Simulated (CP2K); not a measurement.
# IrRu (P-6m2) in CP2K: band structure with r2SCAN

Aim: the band structure of IrRu with r2SCAN.

Everything below comes from runs of CP2K 2026.2. Logs are shortened: lines on timing, memory, paths and dates and some standing lists are left out, and cuts for length are marked.

## (1) The crystal as given

The structure is hexagonal, space group P-6m2 (No. 187). Conventional cell: a = 2.725 Å, b = 2.725 Å, c = 4.331 Å, α = 90.00°, β = 90.00°, γ = 120.00°. Ir (site symmetry -6m2) has 6 Ru at 2.68 Å and 6 Ir at 2.72 Å as nearest neighbours. Ru (site symmetry -6m2) has 6 Ir at 2.68 Å and 6 Ru at 2.72 Å as nearest neighbours.

The cell comes from a database or a generator and needn't be the stable form of this composition.

## (2) Band structure, r2SCAN

Contents of irru_bands.inp:

```
&GLOBAL
  PROJECT irru_bands
  RUN_TYPE ENERGY_FORCE
  PRINT_LEVEL LOW
&END GLOBAL
&FORCE_EVAL
  METHOD QS
  STRESS_TENSOR ANALYTICAL
  &DFT
    BASIS_SET_FILE_NAME BASIS_MOLOPT_UZH
    POTENTIAL_FILE_NAME POTENTIAL_UZH
    &MGRID
      CUTOFF 675
      REL_CUTOFF 60
      NGRIDS 5
    &END MGRID
    &QS
      METHOD GPW
      EPS_DEFAULT 1.0E-9
    &END QS
    &KPOINTS
      SCHEME MONKHORST-PACK 11 11 6
      GAMMA_CENTERED T
      SYMMETRY T
      SYMMETRY_BACKEND SPGLIB
    &END KPOINTS
    &SCF
      SCF_GUESS ATOMIC
      EPS_SCF 1.0E-6
      MAX_SCF 100
      ADDED_MOS 16
      CHOLESKY OFF
      EPS_EIGVAL 1.0E-7
      &DIAGONALIZATION ON
        ALGORITHM STANDARD
      &END DIAGONALIZATION
      &MIXING ON
        METHOD BROYDEN_MIXING
        ALPHA 0.4
        BETA 1.5
        NBUFFER 8
      &END MIXING
      &SMEAR ON
        METHOD FERMI_DIRAC
        ELECTRONIC_TEMPERATURE 1160.45
      &END SMEAR
    &END SCF
    &XC
      &XC_FUNCTIONAL
        &MGGA_X_R2SCAN
        &END MGGA_X_R2SCAN
        &MGGA_C_R2SCAN
        &END MGGA_C_R2SCAN
      &END XC_FUNCTIONAL
    &END XC
    &PRINT
      &KPOINTS ON
      &END KPOINTS
      &MULLIKEN ON
      &END MULLIKEN
      &MO ON
        ENERGIES T
        OCCUPATION_NUMBERS T
        &EACH
          QS_SCF 0
        &END EACH
        ADD_LAST NUMERIC
      &END MO
      &LOWDIN ON
      &END LOWDIN
      &HIRSHFELD ON
        SHAPE_FUNCTION DENSITY
      &END HIRSHFELD
      &BAND_STRUCTURE
        FILE_NAME bands.bs
        ADDED_MOS 2
        &KPOINT_SET
          UNITS B_VECTOR
          NPOINTS 8
          SPECIAL_POINT GAMMA 0.00000000 0.00000000 0.00000000
          SPECIAL_POINT M 0.50000000 0.00000000 0.00000000
          SPECIAL_POINT K 0.33333333 0.33333333 0.00000000
          SPECIAL_POINT GAMMA 0.00000000 0.00000000 0.00000000
          SPECIAL_POINT A 0.00000000 0.00000000 0.50000000
          SPECIAL_POINT L 0.50000000 0.00000000 0.50000000
          SPECIAL_POINT H 0.33333333 0.33333333 0.50000000
          SPECIAL_POINT A 0.00000000 0.00000000 0.50000000
        &END KPOINT_SET
        &KPOINT_SET
          UNITS B_VECTOR
          NPOINTS 8
          SPECIAL_POINT L 0.50000000 0.00000000 0.50000000
          SPECIAL_POINT M 0.50000000 0.00000000 0.00000000
        &END KPOINT_SET
        &KPOINT_SET
          UNITS B_VECTOR
          NPOINTS 8
          SPECIAL_POINT K 0.33333333 0.33333333 0.00000000
          SPECIAL_POINT H 0.33333333 0.33333333 0.50000000
        &END KPOINT_SET
      &END BAND_STRUCTURE
    &END PRINT
  &END DFT
  &SUBSYS
    &CELL
      A 2.7249110840 0.0000000000 0.0000000000
      B -1.3624555420 2.3598422218 0.0000000000
      C 0.0000000000 0.0000000000 4.3306976446
      PERIODIC XYZ
    &END CELL
    &COORD
      SCALED
      Ir  0.0000000000 0.0000000000 0.5000000000
      Ru  0.6666666667 0.3333333333 0.0000000000
    &END COORD
    &KIND Ir
      BASIS_SET TZVP-MOLOPT-SCAN-GTH-q17
      POTENTIAL GTH-SCAN-q17
    &END KIND
    &KIND Ru
      BASIS_SET TZVP-MOLOPT-SCAN-GTH-q16
      POTENTIAL GTH-SCAN-q16
    &END KIND
    &PRINT
      &ATOMIC_COORDINATES ON
      &END ATOMIC_COORDINATES
      &CELL ON
      &END CELL
      &SYMMETRY ON
      &END SYMMETRY
    &END PRINT
  &END SUBSYS
  &PRINT
    &FORCES ON
    &END FORCES
    &STRESS_TENSOR ON
    &END STRESS_TENSOR
  &END PRINT
&END FORCE_EVAL
```

Potentials or basis: POTENTIAL_UZH Ir GTH-SCAN-q17, Ru GTH-SCAN-q16; TZVP-MOLOPT-SCAN-GTH basis.

Launch:

```sh
$ OMP_NUM_THREADS=1 cp2k.psmp -i irru_bands.inp -o irru_bands.out
```

irru_bands.out:

```text

 CP2K| version string:                                       CP2K version 2026.2
 CP2K| Input file name                                            irru_bands.inp

 GLOBAL| Force Environment number                                              1
 GLOBAL| Basis set file name                                    BASIS_MOLOPT_UZH
 GLOBAL| Potential file name                                       POTENTIAL_UZH
 GLOBAL| MM Potential file name                                     MM_POTENTIAL
 GLOBAL| Coordinate file name                                      __STD_INPUT__
 GLOBAL| Method name                                                        CP2K
 GLOBAL| Project name                                                 irru_bands
 GLOBAL| Run type                                                   ENERGY_FORCE
 GLOBAL| FFT library                                                       FFTW3
[... 8 lines left out ...]
 GLOBAL| CPU model name                                                  UNKNOWN

 CELL| Volume [angstrom^3]:                                            27.847946
 CELL| Vector a [angstrom]:       2.725     0.000     0.000   |a| =     2.724911
 CELL| Vector b [angstrom]:      -1.362     2.360     0.000   |b| =     2.724911
 CELL| Vector c [angstrom]:       0.000     0.000     4.331   |c| =     4.330698
 CELL| Angle (b,c), alpha [degree]:                                    90.000000
 CELL| Angle (a,c), beta  [degree]:                                    90.000000
 CELL| Angle (a,b), gamma [degree]:                                   120.000000
 CELL| Numerically orthorhombic:                                              NO
 CELL| Periodicity                                                           XYZ

 CELL_REF| Volume [angstrom^3]:                                        27.847946
 CELL_REF| Vector a [angstrom     2.725     0.000     0.000   |a| =     2.724911
 CELL_REF| Vector b [angstrom    -1.362     2.360     0.000   |b| =     2.724911
 CELL_REF| Vector c [angstrom     0.000     0.000     4.331   |c| =     4.330698
 CELL_REF| Angle (b,c), alpha [degree]:                                90.000000
 CELL_REF| Angle (a,c), beta  [degree]:                                90.000000
 CELL_REF| Angle (a,b), gamma [degree]:                               120.000000
 CELL_REF| Numerically orthorhombic:                                          NO
 CELL_REF| Periodicity                                                       XYZ
[... 10 lines left out ...]

  Total number of            - Atomic kinds:                                   2
                             - Atoms:                                          2
                             - Shell sets:                                     2
                             - Shells:                                        22
                             - Primitive Cartesian functions:                 13
                             - Cartesian basis functions:                     82
                             - Spherical basis functions:                     70

  Maximum angular momentum of- Orbital basis functions:                        3
                             - Local part of the GTH pseudopotential:          2
                             - Non-local part of the GTH pseudopotential:      4

 MODULE QUICKSTEP: ATOMIC COORDINATES IN ANGSTROM
[... 677 lines left out ...]
 MO|     32               1.871017              50.912968               0.000000
 MO|     33               1.971946              53.659380               0.000000
 MO| Sum:                                                              30.005371
 MO| E(Fermi):            0.686392 a.u.         18.677675 eV

 [... the levels of further k-points ...]

 !-----------------------------------------------------------------------------!
                     Mulliken Population Analysis

 #  Atom  Element  Kind  Atomic population                           Net charge
       1     Ir       1         16.408161                              0.591839
       2     Ru       2         16.591839                             -0.591839
 # Total charge                             33.000000                  0.000000

 !-----------------------------------------------------------------------------!

 !-----------------------------------------------------------------------------!
                           Hirshfeld Charges

  #Atom  Element  Kind  Ref Charge     Population                    Net charge
      1       Ir     1      17.000         17.087                        -0.087
      2       Ru     2      16.000         15.913                         0.087

  Total Charge                                                           -0.000
 !-----------------------------------------------------------------------------!

 LOWDIN POPULATION ANALYSIS

 #  Atom  Element  Kind  Atomic population                           Net charge
       1     Ir       1         16.558132                              0.441868
       2     Ru       2         16.441868                             -0.441868
 # Total charge                             33.000000                  0.000000

 KPOINTS| Band Structure Calculation
 KPOINTS| Number of k-point sets                                               3
 KPOINTS| Number of added MOs/bands                                            2
 KPOINTS| Number of k-points in set    1                                      57
 KPOINTS| In units of b-vector [2pi/Bohr]
 KPOINTS| Special point     1       GAMMA     0.000000     0.000000     0.000000
 KPOINTS| Special point     2           M     0.500000     0.000000     0.000000
 KPOINTS| Special point     3           K     0.333333     0.333333     0.000000
 KPOINTS| Special point     4       GAMMA     0.000000     0.000000     0.000000
 KPOINTS| Special point     5           A     0.000000     0.000000     0.500000
 KPOINTS| Special point     6           L     0.500000     0.000000     0.500000
 KPOINTS| Special point     7           H     0.333333     0.333333     0.500000
 KPOINTS| Special point     8           A     0.000000     0.000000     0.500000
 KPOINTS| Number of k-points in set    2                                       9
 KPOINTS| In units of b-vector [2pi/Bohr]
 KPOINTS| Special point     1           L     0.500000     0.000000     0.500000
 KPOINTS| Special point     2           M     0.500000     0.000000     0.000000
 KPOINTS| Number of k-points in set    3                                       9
 KPOINTS| In units of b-vector [2pi/Bohr]
 KPOINTS| Special point     1           K     0.333333     0.333333     0.000000
 KPOINTS| Special point     2           H     0.333333     0.333333     0.500000

 ENERGY| Total FORCE_EVAL ( QS ) energy [hartree]           -197.375232757275711

 FORCES| Atomic forces [hartree/bohr]
 FORCES|   Atom     x               y               z               |f|
 FORCES|      1 -8.68226262E-12  1.19864932E-09  2.29645795E-14   1.19868077E-09
 FORCES|      2  2.43745170E-08 -1.44577106E-08  1.54553441E-14   2.83397684E-08
 FORCES| Sum     2.43658347E-08 -1.32590613E-08  3.84199235E-14
 FORCES| Total atomic force                                       2.77398019E-08

 STRESS| Analytical stress tensor [bar]
 STRESS|                        x                   y                   z
 STRESS|      x        3.91466840000E+04  -3.85760177890E-03   8.24440229076E-10
 STRESS|      y       -3.85760177890E-03   3.91466590282E+04  -5.69891437022E-09
 STRESS|      z        8.24440229076E-10  -5.69891437022E-09   3.56719878796E+04
 STRESS| 1/3 Trace                                             3.79884436359E+04
 STRESS| Determinant                                           5.46659619885E+13

 STRESS| Eigenvectors and eigenvalues of the analytical stress tensor [bar]
 STRESS|                        1                   2                   3
 STRESS| Eigenvalues   3.56719878796E+04   3.91466584458E+04   3.91466845823E+04
 STRESS|      x          -0.000000000000      0.149266660947      0.988796978115
 STRESS|      y           0.000000000002      0.988796978115     -0.149266660947
 STRESS|      z           1.000000000000     -0.000000000002      0.000000000000
```

Wall time 3 min (1 thread of Arm Neoverse V1, shared host); peak memory 0.38 GiB.

Results:

```yaml
Free_energy: -5370.8532 eV
Pressure: 3.8 GPa
Band_gap_on_the_k_mesh: none (metal or under the smearing width)
Mulliken_charges: Ir +0.59; Ru -0.59 e
Hirshfeld_charges: Ir -0.09; Ru +0.09 e
```

Levels at the corners of the path, in eV from the Fermi level:
```csv
point,band 12,band 13,band 14,band 15,band 16,band 17,band 18,band 19,band 20,band 21
Γ,-3.84,-3.45,-2.64,-2.64,-2.31,-2.31,0.22,0.71,0.71,9.41
M,-4.10,-3.12,-2.97,-2.48,0.86,1.53,1.64,3.59,5.29,9.91
K,-4.98,-4.32,-3.63,-1.90,0.44,0.52,0.96,4.65,6.71,6.97
Γ,-3.84,-3.45,-2.64,-2.64,-2.31,-2.31,0.22,0.71,0.71,9.41
A,-4.14,-4.14,-3.60,-3.50,-3.50,-0.25,-0.25,0.16,0.16,14.49
L,-5.48,-2.28,-1.56,-0.67,-0.16,1.00,1.61,2.44,3.05,8.10
H,-5.33,-4.30,-3.39,-2.14,-1.90,0.50,0.86,8.04,8.14,8.17
A,-4.14,-4.14,-3.60,-3.50,-3.50,-0.25,-0.25,0.16,0.16,14.49
L,-5.48,-2.28,-1.56,-0.67,-0.16,1.00,1.61,2.44,3.05,8.10
M,-4.10,-3.12,-2.97,-2.48,0.86,1.53,1.64,3.59,5.29,9.91
K,-4.98,-4.32,-3.63,-1.90,0.44,0.52,0.96,4.65,6.71,6.97
H,-5.33,-4.30,-3.39,-2.14,-1.90,0.50,0.86,8.04,8.14,8.17
```

Caveat: Mulliken charges move with the basis; spin-orbit coupling is left out, which moves the levels of the heavy elements; the basis of atomic orbitals isn't converged, which shifts pressures, moduli and gaps.
